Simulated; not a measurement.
# MnCrSe3: a trial structure relaxed, part 3 of 3

Where does this trial cell of MnCrSe3 go when cell and atoms are let free?

DFT PBE, scalar-relativistic, plane waves, PAW. Earlier steps stand in the parts before.

### 5 Changing settings: mp_grid.grid [12, 12, 12], occupations.width 0.15

The input, input.yaml:

```yaml
crystal:
  lattice:
    - [4.8447156025, 0.0, 0.0]
    - [0.0, 4.8447156025, 0.0]
    - [0.0, 0.0, 4.8447156025]
  atoms:
    - { symbol: Mn, position: [0.5, 0.5, 0.5], spin: -5.28 }
    - { symbol: Cr, position: [0.0, 0.0, 0.0], spin: -2.75 }
    - { symbol: Se, position: [0.5, 0.0, 0.0] }
    - { symbol: Se, position: [0.0, 0.5, 0.0] }
    - { symbol: Se, position: [0.0, 0.0, 0.5] }
basis:
  ecutwfc: 420
kpoints:
  mp_grid: { grid: [12, 12, 12] }
hamiltonian:
  xc: pbe
scf:
  occupations: { method: gaussian, width: 0.15 }
output:
  forces: true
  eigenvalues: true
  stress: true
magnetization:
  spin_polarized: true
```

Run with:

```sh
dft run input.yaml --threads 1 --pin off --max-ram 2048MiB --backend cpu --events-out ev --progress --plain --runs-dir out
```

The log of the run:

```text
Warning: where an SCF of this run starts from atoms to list the orders of its open shells, Mn (site 0, from 0) starts with -5.00 μB on its 3d shell, in the place of the -5.28 μB that the deck gives it: its open shells can hold no more by Hund's first rule. To start from spheres of the given moment, type scf.initial_density.shell_occupations: []
Warning: RAYON_NUM_THREADS=1 ignored (pool sized by the plan → 1); use --threads N
Engine: dft, aarch64-unknown-linux-gnu
Pseudopotentials: kind: paw
Pseudopotential: Mn, paw, valence charge 15, recommended cutoff 420 eV (normal), Mn.paw
Pseudopotential: Cr, paw, valence charge 14, recommended cutoff 420 eV (normal), Cr.paw
Pseudopotential: Se, paw, valence charge 16, recommended cutoff 420 eV (normal), Se.paw
Functional definition: PBE
  parameter kappa = 0.804
  parameter beta = 0.06672455060314922
  exchange = pbe_x(kappa = kappa, mu = beta*pi^2/3)
  correlation = pbe_c(beta = beta)
Crystal: 5 atoms, lattice volume = 113.712 Å³
Basis set: ecut = 420 eV, 2205 PW (Γ), exchange–correlation on 72×72×72 points (8 copies of the dense FFT grid, shifted against one another)
Bands: 52, of which v1, the nominal top of the filled ones, is band 39 counted from 1 (38 counted from 0)
Symmetry: 48 space group operations
Space group: Pm-3m (ITA 221), of the structure as read, at distance tolerance 4.8e-5 Å
Magnetic group: BNS 221.92 (UNI 1594), of the structure as read, at distance tolerance 4.8e-5 Å
k-points: 84 of 1728
Non-local potential: Mn, projectors of the file, l = 0: 3, l = 1: 2, l = 2: 3, l = 3: 1
Non-local potential: Cr, projectors of the file, l = 0: 3, l = 1: 2, l = 2: 3, l = 3: 1
Non-local potential: Se, projectors of the file, l = 0: 2, l = 1: 2, l = 2: 3, l = 3: 1
PAW form: soft (Blöchl's): semilocal exchange-correlation on the pseudo side does not see the compensation charge
PAW one-centre angular grid: Mn, 590 points (default); XC on 64 Gauss nodes
PAW one-centre angular grid: Cr, 590 points (default); XC on 64 Gauss nodes
PAW one-centre angular grid: Se, 590 points (default); XC on 64 Gauss nodes
Initial density: superposition of atomic densities (chi_scale 0.1, normalization cell, long waves kept (reshape's long-wave potential 0.01 eV rms))
Starting moments: Σ|m| = 8.03 μB on 2 of 5 sites
Initial wavefunctions: pseudopotential atomic-orbital guess
Functional: x = pbe(κ = 0.804, μ = 0.2195149727645171), c = pbe(β = 0.06672455060314922)
SCF iter   1: F=—  HF=-23684.030990 eV  |F-HF|=—  |Δ(HF+E_count)|=         —  Δρ=1.08e-1 (↑1.08e-1 ↓4.80e-2)  dr2=3.15e1  dr2_m=1.22e0  M=-5.849 μB ∫|m|=6.469 μB  β_m=0.30  ethr=3.10e-3  ⟨swp⟩=6.7  Hψ=30035  notcnv=0  defer=36
Mixer restart at iter 1: flushing history
preconditioner: auto → Kerker (q_TF=auto, 2.557 Å⁻¹)  [metal: Δε(μ)=0.001 eV  Ē_g=8.116 eV  σ=0.150 eV  W_gap=0.01  n_scr=26 (ndim 8)  ℏωp=19.4 eV  f_vac=0.003  D(μ)=11.80/eV (n_scr^D=170)]
spin=Collinear: Kerker preconditioning applied to the charge; magnetization (m = ρ↑ − ρ↓) channel mixes plain (no charge-response kernel on spin).
SCF iter   2: F=—  HF=-23682.836926 eV  |F-HF|=—  |Δ(HF+E_count)|=    1.19e0  Δρ=2.29e-2 (↑2.29e-2 ↓2.12e-2)  dr2=2.23e0  dr2_m=1.63e-1  M=-7.127 μB ∫|m|=7.494 μB  β_m=0.33  ethr=3.10e-3  ⟨swp⟩=3.1  Hψ=19264  notcnv=1  defer=708
SCF iter   3: F=—  HF=-23682.436125 eV  |F-HF|=—  |Δ(HF+E_count)|=   4.01e-1  Δρ=1.33e-2 (↑1.27e-2 ↓1.33e-2)  dr2=4.25e-1  dr2_m=7.93e-2  M=-7.336 μB ∫|m|=7.718 μB  β_m=0.58  ethr=2.89e-3  ⟨swp⟩=2.0  Hψ=11321  notcnv=0  defer=714
SCF iter   4: F=—  HF=-23682.313453 eV  |F-HF|=—  |Δ(HF+E_count)|=   1.23e-1  Δρ=1.00e-2 (↑1.00e-2 ↓4.65e-3)  dr2=1.55e-1  dr2_m=2.93e-2  M=-7.478 μB ∫|m|=8.023 μB  β_m=0.73  ethr=5.52e-4  ⟨swp⟩=2.1  Hψ=15482  notcnv=0  defer=706
SCF iter   5: F=—  HF=-23682.359004 eV  |F-HF|=—  |Δ(HF+E_count)|=         —  Δρ=6.02e-3 (↑6.02e-3 ↓2.64e-3)  dr2=8.22e-2  dr2_m=6.90e-3  M=-7.452 μB ∫|m|=8.071 μB  β_m=0.73  ethr=2.01e-4  ⟨swp⟩=2.0  Hψ=11202  notcnv=0  defer=706
Mixer restart at iter 5: flushing history
SCF iter   6: F=—  HF=-23682.363404 eV  |F-HF|=—  |Δ(HF+E_count)|=   4.40e-3  Δρ=3.53e-3 (↑1.41e-3 ↓3.53e-3)  dr2=1.39e-2  dr2_m=4.59e-3  M=-7.462 μB ∫|m|=8.109 μB  β_m=0.70  ethr=1.07e-4  ⟨swp⟩=2.0  Hψ=15819  notcnv=0  defer=704
SCF iter   7: F=—  HF=-23682.356115 eV  |F-HF|=—  |Δ(HF+E_count)|=   7.29e-3  Δρ=1.13e-3 (↑1.11e-3 ↓1.13e-3)  dr2=8.53e-3  dr2_m=3.83e-4  M=-7.451 μB ∫|m|=8.097 μB  β_m=0.73  ethr=1.81e-5  ⟨swp⟩=2.0  Hψ=15530  notcnv=0  defer=704
SCF iter   8: F=—  HF=-23682.354844 eV  |F-HF|=—  |Δ(HF+E_count)|=   1.27e-3  Δρ=4.25e-4 (↑2.91e-4 ↓4.25e-4)  dr2=1.14e-3  dr2_m=5.03e-5  M=-7.452 μB ∫|m|=8.104 μB  β_m=0.78  ethr=1.11e-5  ⟨swp⟩=1.8  Hψ=9941  notcnv=0  defer=704
SCF iter   9: F=—  HF=-23682.354970 eV  |F-HF|=—  |Δ(HF+E_count)|=   1.26e-4  Δρ=4.86e-4 (↑4.86e-4 ↓4.31e-4)  dr2=5.04e-4  dr2_m=6.83e-5  M=-7.446 μB ∫|m|=8.092 μB  β_m=0.73  ethr=1.49e-6  ⟨swp⟩=2.0  Hψ=10720  notcnv=0  defer=704
SCF iter  10: F=—  HF=-23682.355148 eV  |F-HF|=—  |Δ(HF+E_count)|=   1.78e-4  Δρ=1.61e-4 (↑1.61e-4 ↓7.58e-5)  dr2=5.33e-5  dr2_m=5.30e-6  M=-7.448 μB ∫|m|=8.094 μB  β_m=0.87  ethr=6.54e-7  ⟨swp⟩=1.5  Hψ=12126  notcnv=0  defer=704
SCF iter  11: F=—  HF=-23682.355328 eV  |F-HF|=—  |Δ(HF+E_count)|=   1.80e-4  Δρ=8.28e-5 (↑3.60e-5 ↓8.28e-5)  dr2=1.29e-5  dr2_m=1.59e-6  M=-7.447 μB ∫|m|=8.093 μB  β_m=0.93  ethr=6.93e-8  ⟨swp⟩=2.0  Hψ=12843  notcnv=0  defer=704
SCF iter  12: F=—  HF=-23682.355332 eV  |F-HF|=—  |Δ(HF+E_count)|=   4.16e-6  Δρ=4.43e-5 (↑1.06e-5 ↓4.43e-5)  dr2=3.56e-6  dr2_m=3.89e-7  M=-7.447 μB ∫|m|=8.093 μB  β_m=0.97  ethr=1.67e-8  ⟨swp⟩=2.0  Hψ=10434  notcnv=0  defer=704
SCF iter  13: F=—  HF=-23687.906285 eV  |F-HF|=—  |Δ(HF+E_count)|=         —  Δρ=1.56e-1 (↑1.49e-1 ↓1.56e-1)  dr2=5.00e-2  dr2_m=2.42e1  M=-2.452 μB ∫|m|=7.246 μB  β_m=1.00  ethr=4.63e-9  ⟨swp⟩=2.0  Hψ=13509  notcnv=0  defer=704
Mixer restart at iter 13: flushing history
SCF iter  14: F=—  HF=-23682.404643 eV  |F-HF|=—  |Δ(HF+E_count)|=    5.50e0  Δρ=2.60e-2 (↑2.60e-2 ↓8.16e-3)  dr2=3.57e-1  dr2_m=2.98e-1  M=-2.107 μB ∫|m|=7.712 μB  β_m=0.97  ethr=6.49e-5  ⟨swp⟩=3.1  Hψ=19543  notcnv=0  defer=710
SCF iter  15: F=—  HF=-23682.386343 eV  |F-HF|=—  |Δ(HF+E_count)|=   1.83e-2  Δρ=2.16e-2 (↑2.16e-2 ↓3.94e-3)  dr2=6.01e-1  dr2_m=9.59e-2  M=-2.340 μB ∫|m|=7.441 μB  β_m=0.75  ethr=6.49e-5  ⟨swp⟩=3.4  Hψ=19262  notcnv=0  defer=876
SCF iter  16: F=—  HF=-23682.322431 eV  |F-HF|=—  |Δ(HF+E_count)|=   6.39e-2  Δρ=3.03e-3 (↑3.03e-3 ↓1.98e-3)  dr2=2.21e-3  dr2_m=5.93e-3  M=-2.184 μB ∫|m|=7.635 μB  β_m=0.86  ethr=6.49e-5  ⟨swp⟩=3.0  Hψ=17314  notcnv=0  defer=862
SCF iter  17: F=—  HF=-23682.322651 eV  |F-HF|=—  |Δ(HF+E_count)|=   2.19e-4  Δρ=9.31e-4 (↑4.60e-4 ↓9.31e-4)  dr2=2.35e-3  dr2_m=1.16e-4  M=-2.194 μB ∫|m|=7.627 μB  β_m=0.74  ethr=2.87e-6  ⟨swp⟩=2.0  Hψ=16469  notcnv=0  defer=840
SCF iter  18: F=—  HF=-23682.322093 eV  |F-HF|=—  |Δ(HF+E_count)|=         —  Δρ=4.03e-4 (↑4.03e-4 ↓1.79e-4)  dr2=5.40e-4  dr2_m=2.62e-5  M=-2.190 μB ∫|m|=7.635 μB  ethr=2.87e-6  ⟨swp⟩=2.0  Hψ=15320  notcnv=0  defer=840
Mixer restart at iter 18: flushing history
SCF iter  19: F=—  HF=-23682.355332 eV  |F-HF|=—  |Δ(HF+E_count)|=         —  Δρ=1.77e-5 (↑4.88e-6 ↓1.77e-5)  dr2=6.09e-7  dr2_m=6.39e-8  M=-7.447 μB ∫|m|=8.094 μB  β_m=0.74  ethr=4.63e-9  ⟨swp⟩=3.2  Hψ=16493  notcnv=0  defer=477
SCF iter  20: F=—  HF=-23682.355332 eV  |F-HF|=—  |Δ(HF+E_count)|=   5.69e-8  Δρ=1.35e-5 (↑3.62e-6 ↓1.35e-5)  dr2=1.86e-7  dr2_m=4.56e-8  M=-7.447 μB ∫|m|=8.093 μB  β_m=0.59  ethr=7.92e-10  ⟨swp⟩=2.0  Hψ=13604  notcnv=0  defer=476
SCF iter  21: F=—  HF=-23682.355332 eV  |F-HF|=—  |Δ(HF+E_count)|=   3.25e-8  Δρ=1.63e-6 (↑1.48e-6 ↓1.63e-6)  dr2=1.48e-8  dr2_m=4.44e-10  M=-7.447 μB ∫|m|=8.094 μB  β_m=0.79  ethr=2.41e-10  ⟨swp⟩=2.0  Hψ=11750  notcnv=0  defer=476
SCF iter  22: F=-23682.355332 eV  HF=-23682.355332 eV  |F-HF|=1.68e-8  |Δ(HF+E_count)|=   8.16e-9  Δρ=3.26e-6 (↑1.08e-6 ↓3.26e-6)  dr2=2.32e-8  dr2_m=1.80e-9  M=-7.447 μB ∫|m|=8.094 μB  ethr=1.92e-11  ⟨swp⟩=7.1  Hψ=34050  notcnv=0
SCF 1 converged in 22 iterations: F = -23682.355332 eV  dr2 = 2.32e-8
SCF converged after 22 iterations
Magnetization: -7.4471 μB (34.7764 up, 42.2236 down)
Absolute magnetization: 8.0755 μB (∫|ρ↑−ρ↓|, with the PAW one-centre terms)
Spin contamination: 0.4200 ħ² per cell (⟨S²⟩ above its minimum at these occupations)
Per-site moments (μB) at R_I (Å): [(-4.823710713038609, 1.4131141428723084), (-2.4812673023030167, 0.999222593015625), (0.07623593632548438, 0.999222593015625), (0.07623593632548617, 0.999222593015625), (0.07623593632548561, 0.999222593015625)]
Free energy (F): -23682.355332 eV
Harris-Foulkes:  -23682.355332 eV  (|F-HF|=1.68e-8)
Internal energy: -23682.296304 eV  (E = F + TS)
E sigma→0 (E₀):  -23682.325818 eV
Entropy (-TS):   -0.059027 eV (-11.805 meV/atom)
Fermi energy:    9.003702 eV
--- Per-component energies (eV) ---
  E_band       = -1732.328998
  E_kinetic    = 993.459839
  E_local      = -11520.854689  (includes V_loc(G=0)·N_el)
  E_nonlocal   = -1449.363282
  E_hartree    = 5376.329878
  E_xc         = -559.117178
  E_vxc        = -608.895627  (∫ρ·V_xc dr)
  E_paw        = -8240.792619  (= ΣΔE_a)
  E_vpaw       = 100.663104  (= ΣTr[D̂ρ^β])
  E_aug_tail   = -0.001341  (compensation charges beyond the density's cutoff)
  E_ewald      = -8281.956912
  E_smearing   = -0.059027  (= −TS)
  E_closure    = -0.000000  (closes the sum)
  Σ components = -23682.355332   (vs F -23682.355332, Δ=0.00e0)
--- Forces (eV/Å), atoms counted from 1 ---
  atom   1  Mn     0.00000000    -0.00000000     0.00000000
  atom   2  Cr     0.00000000     0.00000000     0.00000000
  atom   3  Se    -0.00000000    -0.00000000    -0.00000000
  atom   4  Se     0.00000000    -0.00000000     0.00000000
  atom   5  Se     0.00000000     0.00000000     0.00000000
  max |Σ_I F_I| component: 6.84e-29 eV/Å
--- Stress (GPa, compression-positive) ---
       -0.013030       0.000000      -0.000000
       -0.000000      -0.013030       0.000000
        0.000000       0.000000      -0.013030
  P = ⅓ Tr σ = -0.0130 GPa (-0.130 kbar)
--- Band table (eV; the first three rows and the last of 168) ---
  k-point 0 ↑: bands = ["-68.7094", "-61.0919", "-38.5146", "-38.5139", "-38.5139", "-38.5003", "-38.5003", "-38.5003", "-38.4964", "-38.4964", "-38.4964", "-38.4882", "-38.4882", "-38.4882", "-38.4881", "-38.4881", "-38.4863", "-37.5374", "-37.5374", "-37.5374", "-32.5248", "-32.5248", "-32.5248", "-5.0438", "-3.1721", "-3.1721", "4.5795", "4.5795", "4.5795", "7.9207", "7.9207", "7.9207", "8.7321", "8.7321", "8.7321", "9.2637", "9.2637", "9.2637", "9.2920", "9.4784", "9.4784", "9.9740", "9.9740", "9.9740", "10.3173", "10.3173", "14.3408", "15.2194", "15.2194", "17.1342", "17.1342", "17.1342"]
  k-point 1 ↑: bands = ["-68.7094", "-61.0919", "-38.5146", "-38.5140", "-38.5139", "-38.5003", "-38.5002", "-38.5002", "-38.4964", "-38.4964", "-38.4964", "-38.4882", "-38.4882", "-38.4882", "-38.4881", "-38.4881", "-38.4864", "-37.5374", "-37.5374", "-37.5374", "-32.5248", "-32.5248", "-32.5245", "-5.0181", "-3.1967", "-3.1697", "4.5649", "4.6042", "4.6042", "7.7874", "7.7874", "7.8274", "8.3692", "8.6293", "8.6293", "9.2761", "9.4427", "9.4427", "9.4847", "9.5129", "9.5547", "9.9625", "10.0475", "10.0475", "10.3167", "10.4948", "14.5036", "15.1602", "15.3378", "16.6854", "16.6854", "17.1559"]
  k-point 2 ↑: bands = ["-68.7094", "-61.0919", "-38.5150", "-38.5142", "-38.5139", "-38.5003", "-38.5000", "-38.5000", "-38.4966", "-38.4966", "-38.4964", "-38.4882", "-38.4882", "-38.4882", "-38.4881", "-38.4880", "-38.4864", "-37.5374", "-37.5374", "-37.5374", "-32.5247", "-32.5247", "-32.5238", "-4.9432", "-3.2686", "-3.1630", "4.5405", "4.6768", "4.6768", "7.4608", "7.4608", "7.6107", "7.7205", "8.5096", "8.5096", "9.3124", "9.5559", "9.7100", "9.7100", "9.7245", "9.8938", "9.9288", "10.2677", "10.2677", "10.3142", "10.8022", "14.8366", "15.0789", "15.6863", "16.1947", "16.1948", "17.2220"]
  k-point 83 ↓: bands = ["-73.5796", "-63.8304", "-42.3253", "-42.3253", "-42.3253", "-38.5001", "-38.5001", "-38.5001", "-38.4816", "-38.4816", "-38.4816", "-38.4816", "-38.4811", "-38.4811", "-38.4811", "-38.4807", "-38.4807", "-38.4791", "-38.4791", "-38.4791", "-35.2052", "-35.2052", "-35.2052", "-3.4799", "-3.4799", "-3.4799", "2.4645", "4.1429", "4.1429", "4.1429", "5.0819", "5.0819", "5.4910", "5.4910", "5.4910", "5.4935", "5.4935", "7.7185", "8.4713", "8.4713", "8.4713", "9.6846", "9.6846", "9.6846", "13.1214", "13.1214", "15.2447", "15.2447", "15.2447", "16.1024", "16.1024", "16.1024"]
```

It took 2.6 min on 1 thread of Arm Neoverse V1, shared host; peak memory 1.2 GiB.

```csv
run,ending,energy change,pressure (GPa),gap (eV),abs. moment (μB),force (eV/Å),cycles,time
step 4,converged,0,0.0,0.00,8.02,0.00,-,2.9 min
variant,converged,-2.2 meV/atom (σ→0),0.0,0.00,8.08,0.00,22,2.6 min
```

Changing the k-point mesh and smearing moves the energy by -2.2 meV/atom (σ→0 values), and the absolute moment goes from 8.02 to 8.08 μB. More than one kind of setting changed, and this run alone doesn't tell their shares apart.

### 6 Results

This closing draws on all 3 parts. Changes of volume or cell count from the first structure of part 1.

| quantity | value |
| --- | --- |
| symmetry at the end (tolerance 0.05 Å) | space group Pm-3m (No. 221) |
| conventional cell | a = 4.845 Å, b = 4.845 Å, c = 4.845 Å, α = 90.00°, β = 90.00°, γ = 90.00° |
| volume | 22.74 Å³/atom |
| energy over the elements | +0.31 eV/atom |
| gap on the mesh | none (metal) |
| total moment | -7.52 μB/cell |

What this shows: The space group Pm-3m (No. 221) is kept, and the volume per atom grows by 21.0 % from the first guess. The formation energy is positive, so the separate elements lie lower. No finished test with a distortion of lower symmetry is shown, so the end may be a saddle point. Without a U such compounds often come out metallic though many are antiferromagnetic insulators. 
